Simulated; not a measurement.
# C (Graphite 3R): lattice vibrations and screening, part 2 of 3

Aim: for C (Graphite 3R), relax the cell, tighten the relaxation for response calculations and compute the phonons at Γ and, if it has a gap, its response to an electric field.

DFT LDA, scalar-relativistic, plane waves, PAW. Earlier steps stand in the parts before.

## Step 4: Relaxing cell and atoms

The input, input.yaml:

```yaml
crystal:
  lattice:
    - [1.2228120172, 0.7059908473, 3.2913665729]
    - [-1.2228120172, 0.7059908473, 3.2913665729]
    - [0.0, -1.4119816945, 3.2913665729]
  atoms:
    - { symbol: C, position: [0.833479569, 0.833479569, 0.833479569] }
    - { symbol: C, position: [0.166520431, 0.166520431, 0.166520431] }
basis:
  ecutwfc: 420
kpoints:
  mp_grid: { grid: [15, 15, 15] }
hamiltonian:
  xc: lda
scf:
  occupations: { method: gaussian, width: 0.02 }
output:
  forces: true
  stress: true
  eigenvalues: true
relax:
  adjacent_minimum: "off"
  f_tol: 0.005
  max_steps: 80
  cell: { stress_tol: 0.05 }
```

On the command line:

```console
$ dft run input.yaml --threads 1 --pin off --max-ram 2560MiB --backend cpu --events-out ev --progress --plain --runs-dir out
```

The program printed:

```text
Warning: RAYON_NUM_THREADS=1 ignored (pool sized by the plan → 1); use --threads N
basis.fft_grid_basis auto: the FFT boxes are laid along the combinations [[1, 0, -1], [0, 1, -1], [0, 0, 1]] of the cell's own vectors, 2.446, 2.446 and 3.581 Å long. The dense box has 18×18×24 points. Along the cell's own vectors, as sized, it would have 24×24×24, 1.78 times as many. Of the 12 symmetry operations that the crystal satisfies within crystal.symmetry.tolerance (time reversal apart; of a slab, those that keep its plane) the dense box along the cell's own vectors carries 12, and the one as laid loses 8 of those. basis.fft_grid_basis: typed keeps the cell's own vectors: state it where this run's energies or levels are differenced outside the engine with another run's, or held beside a run that keeps those vectors.
Engine: dft, x86_64-unknown-linux-gnu
Pseudopotentials: kind: paw
Pseudopotential: C, paw, valence charge 4, recommended cutoff 420 eV (normal), C.paw
Functional definition: SPW92
  exchange = slater_x
  correlation = pw_c
Crystal: 2 atoms, lattice volume = 17.049 Å³
Basis set: ecut = 420 eV, 311 PW (Γ), FFT grids on a1−a3, a2−a3, a3
Bands: 8, of which v1, the nominal top of the filled ones, is band 4 counted from 1 (3 counted from 0)
Symmetry: 12 space group operations
Space group: R-3m (ITA 166), of the structure as read, at distance tolerance 2.6e-5 Å
k-points: 344 of 3375
Non-local potential: C, projectors of the file, l = 0: 2, l = 1: 2, l = 2: 1
PAW form: soft (Blöchl's): semilocal exchange-correlation on the pseudo side does not see the compensation charge
PAW frozen core: C, regenerated for the run's functional, and the local potential with it (the file was generated under x = pbe(κ = 0.804, μ = 0.2195149727645171), c = pbe(β = 0.06672455060314922))
PAW one-centre angular grid: C, 110 points (default); XC on 64 Gauss nodes
Initial density: superposition of atomic densities (neutral atoms: chi_scale 0, normalization atom), corrected by the library's trained network
Initial wavefunctions: pseudopotential atomic-orbital guess
Functional: x = slater, c = lda
SCF iter   1: F=—  HF=-485.967157 eV  |F-HF|=—  |Δ(HF+E_count)|=         —  Δρ=5.88e-3  dr2=2.16e-3  ethr=1.77e-3  ⟨swp⟩=4.8  Hψ=18201  notcnv=0
preconditioner: auto → none  [insulator: Δε(μ)=0.745 eV  Ē_g=18.456 eV  σ=0.020 eV  W_gap=1.00  n_scr=2 (ndim 8)  ℏωp=25.4 eV  f_vac=0.000  D(μ)=0.00/eV (n_scr^D=0)  ε∞_Penn≈2.9]
SCF iter   2: F=—  HF=-485.967109 eV  |F-HF|=—  |Δ(HF+E_count)|=   4.80e-5  Δρ=2.85e-3  dr2=5.03e-4  ethr=2.71e-5  ⟨swp⟩=1.9  Hψ=5927  notcnv=0
SCF iter   3: F=—  HF=-485.967034 eV  |F-HF|=—  |Δ(HF+E_count)|=   7.48e-5  Δρ=1.78e-4  dr2=7.30e-6  ethr=6.29e-6  ⟨swp⟩=1.0  Hψ=2752  notcnv=0
SCF iter   4: F=—  HF=-485.967031 eV  |F-HF|=—  |Δ(HF+E_count)|=   3.02e-6  Δρ=6.88e-5  dr2=1.11e-6  ethr=9.13e-8  ⟨swp⟩=2.2  Hψ=3947  notcnv=0
iter 5 did not close the SCF: its close was put off for the readings that it lacked (scf_convergence_deferred on its scf_iter line)
SCF iter   5: F=-485.967030 eV  HF=-485.967030 eV  |F-HF|=1.07e-8  |Δ(HF+E_count)|=   4.82e-7  Δρ=1.01e-5  dr2=1.58e-8  ethr=1.39e-8  ⟨swp⟩=2.2  Hψ=4018  notcnv=0
SCF iter   6: F=-485.967030 eV  HF=-485.967030 eV  |F-HF|=7.06e-10  |Δ(HF+E_count)|=   6.55e-9  Δρ=2.77e-6  dr2=1.03e-9  ethr=1.98e-10  ⟨swp⟩=2.2  Hψ=9159  notcnv=0
SCF 1 converged in 6 iterations: F = -485.967030 eV  dr2 = 1.03e-9
relax step   1: F+E_penalty+E_count = -485.96703042 eV  Δ(F+E_penalty+E_count) = +0.000e0 eV  max|allowed force component| = 2.208e-2 eV/Å  Δτ_max = 0.0000 Å  P = -0.183 GPa  Ω = 17.049 Å³  (6 SCF iters, dr2 threshold 1.00e-7 eV, accepted)
Crystal: 2 atoms, lattice volume = 17.080 Å³
Initial density: handed on by an earlier stage of this run
Initial wavefunctions: those handed on with the density
iter 1 solved again at ethr=2.08e-7 eV; its pass at ethr=3.10e-3 eV (dr2=1.66e-5 eV) is discarded
SCF iter   1: F=—  HF=-485.966936 eV  |F-HF|=—  |Δ(HF+E_count)|=         —  Δρ=3.19e-4  dr2=1.29e-5  ethr=2.08e-7  ⟨swp⟩=2.1  Hψ=24793  notcnv=0
preconditioner: auto → none  [insulator: Δε(μ)=0.733 eV  Ē_g=18.456 eV  σ=0.020 eV  W_gap=1.00  n_scr=2 (ndim 8)  ℏωp=25.4 eV  f_vac=0.000  D(μ)=0.00/eV (n_scr^D=0)  ε∞_Penn≈2.9]
SCF iter   2: F=—  HF=-485.966932 eV  |F-HF|=—  |Δ(HF+E_count)|=   3.45e-6  Δρ=1.43e-4  dr2=2.28e-6  ethr=1.61e-7  ⟨swp⟩=1.9  Hψ=3367  notcnv=0
iter 3 did not close the SCF: its close was put off for the readings that it lacked (scf_convergence_deferred on its scf_iter line)
SCF iter   3: F=-485.966932 eV  HF=-485.966932 eV  |F-HF|=2.13e-9  |Δ(HF+E_count)|=   5.24e-7  Δρ=1.43e-5  dr2=1.23e-8  ethr=2.85e-8  ⟨swp⟩=2.3  Hψ=3753  notcnv=0
iter 4 did not close the SCF: its close was put off for the readings that it lacked (scf_convergence_deferred on its scf_iter line)
SCF iter   4: F=-485.966932 eV  HF=-485.966932 eV  |F-HF|=2.94e-11  |Δ(HF+E_count)|=  2.40e-11  Δρ=8.62e-7  dr2=6.78e-11  ethr=1.54e-10  ⟨swp⟩=2.0  Hψ=3492  notcnv=0
iter 5 did not close the SCF: its close was put off for the readings that it lacked (scf_convergence_deferred on its scf_iter line)
SCF iter   5: F=-485.966932 eV  HF=-485.966932 eV  |F-HF|=3.41e-13  |Δ(HF+E_count)|=  1.02e-11  Δρ=1.91e-7  dr2=2.08e-12  ethr=1.00e-12  ⟨swp⟩=2.3  Hψ=3903  notcnv=0
SCF iter   6: F=-485.966932 eV  HF=-485.966932 eV  |F-HF|=5.68e-14  |Δ(HF+E_count)|=  1.14e-13  Δρ=1.29e-8  dr2=1.49e-14  ethr=1.00e-12  ⟨swp⟩=1.0  Hψ=6900  notcnv=0
SCF 2 converged in 6 iterations: F = -485.966932 eV  dr2 = 1.49e-14
relax step   2: F+E_penalty+E_count = -485.96693167 eV  Δ(F+E_penalty+E_count) = +9.875e-5 eV  max|allowed force component| = 3.530e-3 eV/Å  Δτ_max = 0.0008 Å  P = -0.062 GPa  Ω = 17.080 Å³  energy of the carried Pulay correction = -1.411e-4 eV  (6 SCF iters, dr2 threshold 2.00e-7 eV, accepted)
Crystal: 2 atoms, lattice volume = 17.089 Å³
iter 1 solved again at ethr=1.24e-8 eV; its pass at ethr=3.10e-3 eV (dr2=9.91e-7 eV) is discarded
SCF iter   1: F=—  HF=-485.966895 eV  |F-HF|=—  |Δ(HF+E_count)|=         —  Δρ=7.84e-5  dr2=7.34e-7  ethr=1.24e-8  ⟨swp⟩=2.1  Hψ=24895  notcnv=0
preconditioner: auto → none  [insulator: Δε(μ)=0.730 eV  Ē_g=18.457 eV  σ=0.020 eV  W_gap=1.00  n_scr=2 (ndim 8)  ℏωp=25.4 eV  f_vac=0.000  D(μ)=0.00/eV (n_scr^D=0)  ε∞_Penn≈2.9]
SCF iter   2: F=—  HF=-485.966895 eV  |F-HF|=—  |Δ(HF+E_count)|=   1.47e-7  Δρ=3.74e-5  dr2=1.45e-7  ethr=9.17e-9  ⟨swp⟩=1.4  Hψ=3043  notcnv=0
iter 3 did not close the SCF: its close was put off for the readings that it lacked (scf_convergence_deferred on its scf_iter line)
SCF iter   3: F=-485.966895 eV  HF=-485.966895 eV  |F-HF|=2.93e-11  |Δ(HF+E_count)|=   2.39e-8  Δρ=2.76e-6  dr2=5.44e-10  ethr=1.81e-9  ⟨swp⟩=2.0  Hψ=3504  notcnv=0
iter 4 did not close the SCF: its close was put off for the readings that it lacked (scf_convergence_deferred on its scf_iter line)
SCF iter   4: F=-485.966895 eV  HF=-485.966895 eV  |F-HF|=3.41e-13  |Δ(HF+E_count)|=  3.69e-11  Δρ=1.88e-7  dr2=2.42e-12  ethr=6.80e-12  ⟨swp⟩=2.1  Hψ=3760  notcnv=0
iter 5 did not close the SCF: its close was put off for the readings that it lacked (scf_convergence_deferred on its scf_iter line)
SCF iter   5: F=-485.966895 eV  HF=-485.966895 eV  |F-HF|=0.00e0  |Δ(HF+E_count)|=  5.12e-13  Δρ=2.59e-8  dr2=2.36e-14  ethr=1.00e-12  ⟨swp⟩=1.1  Hψ=2787  notcnv=0
iter 6 did not close the SCF: its close was put off for the readings that it lacked (scf_convergence_deferred on its scf_iter line)
SCF iter   6: F=-485.966895 eV  HF=-485.966895 eV  |F-HF|=2.84e-13  |Δ(HF+E_count)|=  5.68e-14  Δρ=3.18e-9  dr2=6.40e-16  ethr=1.00e-12  ⟨swp⟩=1.0  Hψ=2752  notcnv=0
SCF iter   7: F=-485.966895 eV  HF=-485.966895 eV  |F-HF|=2.27e-13  |Δ(HF+E_count)|=  5.68e-14  Δρ=7.06e-10  dr2=5.62e-17  ethr=1.00e-12  ⟨swp⟩=1.1  Hψ=6904  notcnv=0
SCF 3 converged in 7 iterations: F = -485.966895 eV  dr2 = 5.62e-17
relax step   3: F+E_penalty+E_count = -485.96689460 eV  Δ(F+E_penalty+E_count) = +3.707e-5 eV  max|allowed force component| = 1.795e-4 eV/Å  Δτ_max = 0.0001 Å  P = +0.003 GPa  Ω = 17.089 Å³  energy of the carried Pulay correction = -1.807e-4 eV  (7 SCF iters, dr2 threshold 3.04e-8 eV, accepted)
Initial wavefunctions: pseudopotential atomic-orbital guess (no wavefunctions were taken with the density)
iter 1 solved again at ethr=1.77e-7 eV; its pass at ethr=3.10e-3 eV (dr2=1.42e-5 eV) is discarded
SCF iter   1: F=—  HF=-485.967103 eV  |F-HF|=—  |Δ(HF+E_count)|=         —  Δρ=2.27e-5  dr2=1.42e-8  ethr=1.77e-7  ⟨swp⟩=2.4  Hψ=25491  notcnv=0
SCF iter   2: F=—  HF=-485.967103 eV  |F-HF|=—  |Δ(HF+E_count)|=   1.64e-7  Δρ=1.10e-5  dr2=2.41e-9  ethr=1.77e-10  ⟨swp⟩=2.8  Hψ=4421  notcnv=0
SCF iter   3: F=—  HF=-485.967103 eV  |F-HF|=—  |Δ(HF+E_count)|=   3.94e-9  Δρ=2.00e-6  dr2=8.67e-11  ethr=3.01e-11  ⟨swp⟩=1.1  Hψ=2858  notcnv=0
iter 4 did not close the SCF: its close was put off for the readings that it lacked (scf_convergence_deferred on its scf_iter line)
SCF iter   4: F=-485.967103 eV  HF=-485.967103 eV  |F-HF|=6.82e-13  |Δ(HF+E_count)|=  1.47e-10  Δρ=8.43e-8  dr2=1.17e-12  ethr=1.08e-12  ⟨swp⟩=2.5  Hψ=4102  notcnv=0
iter 5 did not close the SCF: its close was put off for the readings that it lacked (scf_convergence_deferred on its scf_iter line)
SCF iter   5: F=-485.967103 eV  HF=-485.967103 eV  |F-HF|=5.68e-14  |Δ(HF+E_count)|=  5.12e-13  Δρ=3.42e-8  dr2=1.87e-13  ethr=1.00e-12  ⟨swp⟩=1.0  Hψ=2752  notcnv=0
iter 6 did not close the SCF: its close was put off for the readings that it lacked (scf_convergence_deferred on its scf_iter line)
SCF iter   6: F=-485.967103 eV  HF=-485.967103 eV  |F-HF|=0.00e0  |Δ(HF+E_count)|=  1.71e-13  Δρ=6.25e-9  dr2=4.47e-15  ethr=1.00e-12  ⟨swp⟩=1.0  Hψ=2752  notcnv=0
iter 7 did not close the SCF: its close was put off for the readings that it lacked (scf_convergence_deferred on its scf_iter line)
SCF iter   7: F=-485.967103 eV  HF=-485.967103 eV  |F-HF|=1.14e-13  |Δ(HF+E_count)|=  2.27e-13  Δρ=2.29e-9  dr2=7.37e-16  ethr=1.00e-12  ⟨swp⟩=1.0  Hψ=2752  notcnv=0
SCF iter   8: F=-485.967103 eV  HF=-485.967103 eV  |F-HF|=1.14e-13  |Δ(HF+E_count)|=  1.14e-13  Δρ=5.78e-10  dr2=4.12e-17  ethr=1.00e-12  ⟨swp⟩=2.2  Hψ=8010  notcnv=0
SCF 4 converged in 8 iterations: F = -485.967103 eV  dr2 = 4.12e-17
relax step   4: F+E_penalty+E_count = -485.96710316 eV  Δ(F+E_penalty+E_count) = -2.086e-4 eV  max|allowed force component| = 2.175e-4 eV/Å  Δτ_max = 0.0000 Å  P = +0.020 GPa  Ω = 17.089 Å³  stress off target by 1.42e-1 GPa  SCF on the basis re-selected at this cell (its energy is not comparable with the rows above)  (8 SCF iters)
basis re-selected at this cell: Δ(F+E_penalty+E_count) = -2.086e-4 eV, ΔP = +0.018 GPa vs the last step (what re-selecting the basis moved, of the pressure what is left beyond the Pulay correction that the steps carried, after the strain that the cell walked since its last selection, with what the two solves' SCF thresholds leave and, on support functions, any second-order correction that the steps lacked; it is no measure of the basis error at this ecutwfc). This SCF's stress stands 1.42e-1 GPa from its target on what of the cell is left free (relax.cell.stress_tol is 5.00e-2 GPa) and its largest allowed force component is 2.18e-4 eV/Å (relax.f_tol is 5.00e-3 eV/Å): not within both, so this SCF does not close the relaxation
Crystal: 2 atoms, lattice volume = 17.137 Å³
Basis set: ecut = 420 eV, 323 PW (Γ), FFT grids on a1−a3, a2−a3, a3
iter 1 solved again at ethr=5.58e-7 eV; its pass at ethr=3.10e-3 eV (dr2=4.47e-5 eV) is discarded
SCF iter   1: F=—  HF=-485.966893 eV  |F-HF|=—  |Δ(HF+E_count)|=         —  Δρ=4.08e-4  dr2=3.64e-5  ethr=5.58e-7  ⟨swp⟩=2.1  Hψ=24819  notcnv=0
preconditioner: auto → none  [insulator: Δε(μ)=0.719 eV  Ē_g=18.445 eV  σ=0.020 eV  W_gap=1.00  n_scr=2 (ndim 8)  ℏωp=25.4 eV  f_vac=0.000  D(μ)=0.00/eV (n_scr^D=0)  ε∞_Penn≈2.9]
SCF iter   2: F=—  HF=-485.966880 eV  |F-HF|=—  |Δ(HF+E_count)|=   1.27e-5  Δρ=1.72e-4  dr2=6.07e-6  ethr=4.55e-7  ⟨swp⟩=2.0  Hψ=3755  notcnv=0
iter 3 did not close the SCF: its close was put off for the readings that it lacked (scf_convergence_deferred on its scf_iter line)
SCF iter   3: F=-485.966878 eV  HF=-485.966878 eV  |F-HF|=3.17e-9  |Δ(HF+E_count)|=   2.13e-6  Δρ=2.04e-5  dr2=2.88e-8  ethr=7.59e-8  ⟨swp⟩=2.7  Hψ=4020  notcnv=0
iter 4 did not close the SCF: its close was put off for the readings that it lacked (scf_convergence_deferred on its scf_iter line)
SCF iter   4: F=-485.966878 eV  HF=-485.966878 eV  |F-HF|=2.63e-11  |Δ(HF+E_count)|=   1.90e-9  Δρ=6.17e-7  dr2=4.45e-11  ethr=3.60e-10  ⟨swp⟩=1.9  Hψ=3324  notcnv=0
iter 5 did not close the SCF: its close was put off for the readings that it lacked (scf_convergence_deferred on its scf_iter line)
SCF iter   5: F=-485.966878 eV  HF=-485.966878 eV  |F-HF|=1.14e-13  |Δ(HF+E_count)|=  2.33e-11  Δρ=1.29e-7  dr2=9.91e-13  ethr=1.00e-12  ⟨swp⟩=2.4  Hψ=4084  notcnv=0
SCF iter   6: F=-485.966878 eV  HF=-485.966878 eV  |F-HF|=1.71e-13  |Δ(HF+E_count)|=  2.27e-13  Δρ=2.41e-8  dr2=5.60e-14  ethr=1.00e-12  ⟨swp⟩=1.0  Hψ=6905  notcnv=0
SCF 5 converged in 6 iterations: F = -485.966878 eV  dr2 = 5.60e-14
relax step   5: F+E_penalty+E_count = -485.96687787 eV  Δ(F+E_penalty+E_count) = +2.253e-4 eV  max|allowed force component| = 3.910e-4 eV/Å  Δτ_max = 0.0000 Å  P = +0.021 GPa  Ω = 17.137 Å³  energy of the carried Pulay correction = -2.498e-4 eV  (6 SCF iters, dr2 threshold 5.05e-8 eV, accepted)
iter 1 solved again at ethr=1.70e-7 eV; its pass at ethr=3.10e-3 eV (dr2=1.36e-5 eV) is discarded
SCF iter   1: F=—  HF=-485.967143 eV  |F-HF|=—  |Δ(HF+E_count)|=         —  Δρ=2.69e-5  dr2=1.96e-8  ethr=1.70e-7  ⟨swp⟩=2.4  Hψ=25525  notcnv=0
preconditioner: auto → none  [insulator: Δε(μ)=0.719 eV  Ē_g=18.448 eV  σ=0.020 eV  W_gap=1.00  n_scr=2 (ndim 8)  ℏωp=25.4 eV  f_vac=0.000  D(μ)=0.00/eV (n_scr^D=0)  ε∞_Penn≈2.9]
SCF iter   2: F=—  HF=-485.967143 eV  |F-HF|=—  |Δ(HF+E_count)|=   9.06e-8  Δρ=1.30e-5  dr2=3.39e-9  ethr=2.45e-10  ⟨swp⟩=2.6  Hψ=4352  notcnv=0
SCF iter   3: F=—  HF=-485.967143 eV  |F-HF|=—  |Δ(HF+E_count)|=   6.03e-9  Δρ=2.15e-6  dr2=1.03e-10  ethr=4.24e-11  ⟨swp⟩=1.1  Hψ=2871  notcnv=0
iter 4 did not close the SCF: its close was put off for the readings that it lacked (scf_convergence_deferred on its scf_iter line)
SCF iter   4: F=-485.967143 eV  HF=-485.967143 eV  |F-HF|=3.98e-13  |Δ(HF+E_count)|=  1.87e-10  Δρ=1.02e-7  dr2=1.29e-12  ethr=1.28e-12  ⟨swp⟩=2.3  Hψ=4089  notcnv=0
iter 5 did not close the SCF: its close was put off for the readings that it lacked (scf_convergence_deferred on its scf_iter line)
SCF iter   5: F=-485.967143 eV  HF=-485.967143 eV  |F-HF|=1.14e-13  |Δ(HF+E_count)|=  5.68e-14  Δρ=4.64e-8  dr2=2.67e-13  ethr=1.00e-12  ⟨swp⟩=1.0  Hψ=2752  notcnv=0
iter 6 did not close the SCF: its close was put off for the readings that it lacked (scf_convergence_deferred on its scf_iter line)
SCF iter   6: F=-485.967143 eV  HF=-485.967143 eV  |F-HF|=3.41e-13  |Δ(HF+E_count)|=  3.41e-13  Δρ=9.64e-9  dr2=9.09e-15  ethr=1.00e-12  ⟨swp⟩=1.0  Hψ=2752  notcnv=0
iter 7 did not close the SCF: its close was put off for the readings that it lacked (scf_convergence_deferred on its scf_iter line)
SCF iter   7: F=-485.967143 eV  HF=-485.967143 eV  |F-HF|=0.00e0  |Δ(HF+E_count)|=  1.71e-13  Δρ=2.67e-9  dr2=8.05e-16  ethr=1.00e-12  ⟨swp⟩=1.0  Hψ=2752  notcnv=0
SCF iter   8: F=-485.967143 eV  HF=-485.967143 eV  |F-HF|=1.14e-13  |Δ(HF+E_count)|=  5.68e-14  Δρ=5.86e-10  dr2=3.19e-17  ethr=1.00e-12  ⟨swp⟩=2.2  Hψ=8048  notcnv=0
SCF 6 converged in 8 iterations: F = -485.967143 eV  dr2 = 3.19e-17
relax step   6: F+E_penalty+E_count = -485.96714338 eV  Δ(F+E_penalty+E_count) = -2.655e-4 eV  max|allowed force component| = 4.419e-4 eV/Å  Δτ_max = 0.0000 Å  P = +0.032 GPa  Ω = 17.137 Å³  stress off target by 4.89e-2 GPa  SCF on the basis re-selected at this cell (its energy is not comparable with the rows above)  (8 SCF iters)
basis re-selected at this cell: Δ(F+E_penalty+E_count) = -2.655e-4 eV, ΔP = +0.011 GPa vs the last step (what re-selecting the basis moved, of the pressure what is left beyond the Pulay correction that the steps carried, after the strain that the cell walked since its last selection, with what the two solves' SCF thresholds leave and, on support functions, any second-order correction that the steps lacked; it is no measure of the basis error at this ecutwfc). The dense FFT grid was sized anew with the basis: this SCF ran on 18×18×25 points, the steps before it on 18×18×24, so part of this shift can come from that change (see relax.cell in the input reference). This SCF's stress stands 4.89e-2 GPa from its target on what of the cell is left free (relax.cell.stress_tol is 5.00e-2 GPa) and its largest allowed force component is 4.42e-4 eV/Å (relax.f_tol is 5.00e-3 eV/Å): within both
SCF converged after 8 iterations
Free energy (F): -485.967143 eV
Harris-Foulkes:  -485.967143 eV  (|F-HF|=1.14e-13)
Internal energy: -485.967143 eV  (E = F + TS)
E sigma→0 (E₀):  -485.967143 eV
Fermi energy:    7.023885 eV
--- Per-component energies (eV) ---
  E_band       = -16.812871
  E_kinetic    = 183.085707
  E_local      = -303.467025  (includes V_loc(G=0)·N_el)
  E_nonlocal   = 57.147824
  E_hartree    = 90.252398
  E_xc         = -95.365952
  E_vxc        = -118.580505  (∫ρ·V_xc dr)
  E_paw        = -183.925608  (= ΣΔE_a)
  E_vpaw       = -15.503687  (= ΣTr[D̂ρ^β])
  E_aug_tail   = 0.000019  (compensation charges beyond the density's cutoff)
  E_ewald      = -233.820171
  E_core_change = 0.125665  (= ΣΔE_core)
  E_smearing   = -0.000000  (= −TS)
  E_closure    = -0.000000  (closes the sum)
  Σ components = -485.967143   (vs F -485.967143, Δ=0.00e0)
--- Forces (eV/Å), atoms counted from 1 ---
  atom   1  C     -0.00000000     0.00000000     0.00044190
  atom   2  C      0.00000000    -0.00000000    -0.00044190
  max |Σ_I F_I| component: 0.00e0 eV/Å
--- Stress (GPa, compression-positive) ---
        0.023909      -0.000000      -0.000000
       -0.000000       0.023909       0.000000
       -0.000000       0.000000       0.048863
  P = ⅓ Tr σ = 0.0322 GPa (0.322 kbar)
--- Band table (eV; the first three rows and the last of 344) ---
  k-point 0: bands = ["-12.6161", "0.3980", "4.0577", "4.0577", "10.9562", "15.5446", "15.5446", "18.5561"]
  k-point 1: bands = ["-12.5075", "0.5076", "3.6407", "3.8317", "11.1111", "15.6095", "16.0025", "18.1784"]
  k-point 2: bands = ["-12.1826", "0.8354", "2.5236", "3.2575", "11.5748", "15.6801", "17.1394", "17.2596"]
  k-point 343: bands = ["-12.1608", "-1.6459", "3.6170", "3.8098", "15.5307", "15.9459", "17.4962", "18.4358"]
--- Relaxed structure (4 steps of the walk, 4 accepted, 2 SCFs on fresh bases) ---
  F+E_penalty+E_count = -485.96714338 eV   max|allowed force component| = 4.419e-4 eV/Å   (the final SCF, on the basis selected at the relaxed cell)
  cell:  # Å, volume = 17.1369 Å³
    - [1.222442898040796, 0.7057777362695632, 3.3104279507377954]
    - [-1.222442898040796, 0.7057777362695632, 3.3104279507377954]
    - [3.855028272945752e-34, -1.4115554724888364, 3.310427950748517]
  atoms:
    - { symbol: C, position: [0.8334088325853295, 0.8334088325853295, 0.8334088325853295] }
    - { symbol: C, position: [0.16659116741467028, 0.16659116741467028, 0.1665911674146703] }
```

It took 10 s on 1 thread of AMD EPYC 9R45 (Zen 5), shared host; peak memory 0.4 GiB.

Step by step:

| step | E - E(step 1) (eV/cell) | largest force component (eV/Å) | pressure (GPa) | volume (Å³) |
| --- | --- | --- | --- | --- |
| 1 | 0.0000 | 0.0221 | -0.18 | 17.05 |
| 2 | 0.0001 | 0.0035 | -0.06 | 17.08 |
| 3 | 0.0001 | 0.0002 | 0.00 | 17.09 |
| 4 | -0.0001 | 0.0002 | 0.02 | 17.09 |
| 5 | 0.0002 | 0.0004 | 0.02 | 17.14 |
| 6 | -0.0001 | 0.0004 | 0.03 | 17.14 |

Step 1 is the start. Steps 4, 6 each repeat the geometry before them on a plane-wave basis chosen anew, so the energy can jump there without any move.

Lengths and angles in the start's conventional setting:

|  | before | after | change |
| --- | --- | --- | --- |
| a (Å) | 2.446 | 2.445 | 0.0 % |
| b (Å) | 2.446 | 2.445 | 0.0 % |
| c (Å) | 9.874 | 9.931 | +0.6 % |
| volume (Å³/atom) | 8.52 | 8.57 | +0.5 % |
| shortest distance (Å) | 1.412 | 1.412 | 0.0 % |
| space group (0.01 Å) | R-3m | R-3m | same |

The run keeps the 12 symmetry operations of the start, so it could not have lowered the symmetry.

(Part 2 of 3 ends here.)
